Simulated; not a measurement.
Molecular dynamics of YCo

The input (input.yaml):

```yaml
accuracy: low
crystal:
  lattice:
    - [2.16609, 5.463876, 4.029946]
    - [2.16609, -5.463876, 4.029946]
    - [8.664358, 0.0, 0.0]
  atoms:
    - { symbol: "Y", position: [0.52450122, 0.7246429, 0.22243536] }
    - { symbol: "Y", position: [0.00305065, 0.65031469, 0.04306133] }
    - { symbol: Co, position: [0.00946759, -0.08184769, 0.25164483] }
    - { symbol: Co, position: [0.1559642, 0.25454748, 0.17247143] }
    - { symbol: "Y", position: [0.45045794, 0.76501475, 0.6751723] }
    - { symbol: "Y", position: [0.01192105, 0.71759788, 0.65804757] }
    - { symbol: Co, position: [0.24853666, 0.15868052, 0.63871988] }
    - { symbol: Co, position: [0.55318202, 0.26171163, 0.58783989] }
    - { symbol: "Y", position: [0.91385369, 0.23090777, 0.44133347] }
    - { symbol: "Y", position: [0.401217, 0.19105939, 0.2974111] }
    - { symbol: Co, position: [0.67019671, 0.58750952, 0.41415391] }
    - { symbol: Co, position: [0.73067756, 0.8860906, 0.44437259] }
    - { symbol: "Y", position: [0.89770788, 0.20280507, 1.01112541] }
    - { symbol: "Y", position: [0.47837669, 0.13367008, 0.90067459] }
    - { symbol: Co, position: [0.69061432, 0.40068198, 0.99287528] }
    - { symbol: Co, position: [0.83002026, 0.9902103, 0.78838295] }
basis:
  ecutwfc: 420.0
kpoints:
  mp_grid: { grid: [3, 3, 2] }
hamiltonian:
  xc: lda
scf:
  occupations: { method: fermi_dirac, width: 0.3 }
  lower_state_search: "off"
md:
  timestep: 3.38
  n_steps: 209
  ensemble: nvt_langevin
  temperature: 2800.0
  initial_velocities: maxwell_boltzmann
  seed: 383495
  friction: 0.02
  temperature_schedule:
    - { n_steps: 157, end_temperature: 300.0 }
    - { n_steps: 52, end_temperature: 300.0 }
```

Launched with:

```bash
$ dft run input.yaml --threads 4 --pin off --max-ram 10240MiB --backend cpu --events-out ev --progress --plain --runs-dir out
```

It goes on from the last frame of an earlier run, with new velocities.

Output, in part (step lines):

```
md step     0: t =     0.00 fs  T =  2625.0 K (target 2800.0 K)  F+E_penalty+E_count = -70461.16580122 eV  E_kin = 5.428920 eV  (12 SCF iters)
md step     1: t =     3.38 fs  T =  2823.3 K (target 2792.0 K)  F+E_penalty+E_count = -70461.23902548 eV  E_kin = 5.839034 eV  (11 SCF iters)
md step     2: t =     6.76 fs  T =  3202.6 K (target 2776.1 K)  F+E_penalty+E_count = -70461.35398064 eV  E_kin = 6.623553 eV  (11 SCF iters)
md step     3: t =    10.14 fs  T =  3172.0 K (target 2760.2 K)  F+E_penalty+E_count = -70461.47382943 eV  E_kin = 6.560172 eV  (11 SCF iters)
md step     4: t =    13.52 fs  T =  3401.5 K (target 2744.3 K)  F+E_penalty+E_count = -70461.59564977 eV  E_kin = 7.034779 eV  (10 SCF iters)
md step     5: t =    16.90 fs  T =  3453.5 K (target 2728.3 K)  F+E_penalty+E_count = -70461.68082425 eV  E_kin = 7.142470 eV  (9 SCF iters)
md step     6: t =    20.28 fs  T =  3652.8 K (target 2712.4 K)  F+E_penalty+E_count = -70461.70477259 eV  E_kin = 7.554517 eV  (8 SCF iters)
md step     7: t =    23.66 fs  T =  3583.6 K (target 2696.5 K)  F+E_penalty+E_count = -70461.73970506 eV  E_kin = 7.411379 eV  (9 SCF iters)
[... lines left out ...]
md step   208: t =   703.04 fs  T =   370.1 K (target 300.0 K)  F+E_penalty+E_count = -70465.90439100 eV  E_kin = 0.765504 eV  (7 SCF iters)
md step   209: t =   706.42 fs  T =   349.1 K (target 300.0 K)  F+E_penalty+E_count = -70465.91163315 eV  E_kin = 0.722075 eV  (9 SCF iters)
```

The steps, from the saved trajectory:

| time (fs) | T (K) | potential energy less start (eV) |
| --- | --- | --- |
| 0 | 2625 | 0.000 |
| 23.66 | 3584 | -0.574 |
| 47.32 | 2992 | -1.330 |
| 70.98 | 2828 | -0.897 |
| 94.64 | 2447 | -2.087 |
| 118.3 | 2574 | -2.088 |
| 141.96 | 2820 | -2.096 |
| 165.62 | 1230 | -2.694 |
| 189.28 | 1678 | -2.788 |
| 212.94 | 2295 | -3.460 |
| 236.6 | 1636 | -3.155 |
| 260.26 | 1908 | -2.034 |
| 283.92 | 2102 | -1.439 |
| 307.58 | 1242 | -1.499 |
| 331.24 | 1296 | -2.185 |
| 354.9 | 1489 | -2.574 |
| 378.56 | 1010 | -2.883 |
| 402.22 | 830 | -3.317 |
| 425.88 | 1413 | -3.520 |
| 449.54 | 1292 | -3.652 |
| 473.2 | 558 | -3.487 |
| 496.86 | 619 | -3.677 |
| 520.52 | 607 | -4.089 |
| 544.18 | 581 | -4.413 |
| 567.84 | 411 | -4.472 |
| 591.5 | 404 | -4.556 |
| 615.16 | 390 | -4.715 |
| 638.82 | 367 | -4.781 |
| 662.48 | 202 | -4.699 |
| 686.14 | 399 | -4.722 |

All steps were run. The schedule's set-point averaged 509 K over the second half and the system 658 K, so it lags behind the ramp. A run of 0.71 ps of so small a system gives no equilibrium averages. Spin polarisation was left off. Limits of this set-up: coarse k mesh, magnetic elements without spin, low accuracy level.

Mean squared displacements from the first frame to the last, about the centre of mass: Y 0.87 Å², Co 1.83 Å².

Last frame:

```xyz
16
Lattice="2.1661 5.4639 4.0299 2.1661 -5.4639 4.0299 8.6644 0.0000 0.0000" Properties=species:S:1:pos:R:3
Y 4.622 -1.083 5.004
Y 1.939 -3.292 2.671
Co 1.785 1.603 0.670
Co 2.466 -0.809 0.782
Y 8.505 -0.783 4.872
Y 6.420 -4.260 3.846
Co 6.787 1.211 0.637
Co 6.442 0.334 2.637
Y 7.504 3.732 5.706
Y 4.384 2.241 3.184
Co 6.862 1.199 4.619
Co 6.412 0.318 6.705
Y 10.731 4.798 4.629
Y 8.727 1.974 2.787
Co 9.500 1.479 5.468
Co 11.011 0.202 6.536
```

Run time: 28 min on 4 threads of Intel(R) Xeon(R) 6975P-C (Granite Rapids), with other jobs on the host, peak memory 2 GiB.
